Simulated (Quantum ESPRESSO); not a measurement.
Runs of Quantum ESPRESSO 7.5 on InAg. The typed cell holds 2 atoms: a = 3.617 Å, b = 3.736 Å, c = 3.262 Å, α = 86.61°, β = 93.85°, γ = 94.65°. The cell comes from a database or a generator and needn't be the stable form of this composition.

| task | level | potentials or basis | cell | k mesh | cutoff (eV) | smearing | rVV10 parameter b | most ionic steps | forc conv thr | etot conv thr | ion dynamics | other keys | mesh quality | gap on the mesh (eV) | pressure (GPa) | largest force (eV/Å) |
| --- | --- | --- | --- | --- | --- | --- | --- | --- | --- | --- | --- | --- | --- | --- | --- | --- |
| single point | PBE+D3M | GBRV 1.5 PBEsol | as given | 7 × 7 × 8 | 612 | fermi-dirac 0.1 eV | - | - | - | - | - | - | not flagged | none | (b) | 0.09 |
| single point | PBEsol+rVV10 | GBRV 1.5 PBEsol | as given | 7 × 7 × 8 | 612 | gaussian 0.2 eV | 6.3 | - | - | - | - | - | not flagged | none | -9.1 | (a) |
| single point | PBE | SSSP 1.3 efficiency PBE | as given | 7 × 7 × 8 | 816 | fermi-dirac 0.05 eV | - | - | - | - | - | - | not flagged | none | -0.6 | 0.14 |
| relaxation of cell and atoms | B86bPBE | GBRV 1.5 PBE | relaxed to 0.3 kbar | 4 × 4 × 4 | 612 | methfessel-paxton 0.1 eV | - | 40 | 0.0004 Ry/bohr | 1e-05 Ry | bfgs | mixing_ndim = 16 | coarse | none | 0.0 | - |

Alike in all rows: no spin polarisation.

Fill in the values left out.

(a) 0.12; (b) -14.7.

Caveats: some runs use coarse meshes; the potentials were made for another functional, which shifts forces and pressure (some runs); pairwise dispersion overbinds metals, which lowers pressure and volume (some runs); rVV10's parameter b was fitted to another functional (some runs).

A k mesh can miss the band edges, and the runs leave out spin-orbit coupling on Ag, In.

A gap of «none» marks a metal or a gap under the smearing width.

Cost: 4 timed runs behind this (inputs of 2 atoms) took 1.9 to 7.8 min of wall time each, on one thread of Intel Xeon Platinum 8259CL (Skylake/Cascade Lake). Of these: PBE single point, 2.5 min; B86bPBE cell relaxation, 7.8 min. Launch command: `OMP_NUM_THREADS=1 pw.x -in pw.in > pw.out`. Each time covers all that its run computed. The hosts were shared, so the times are rough.
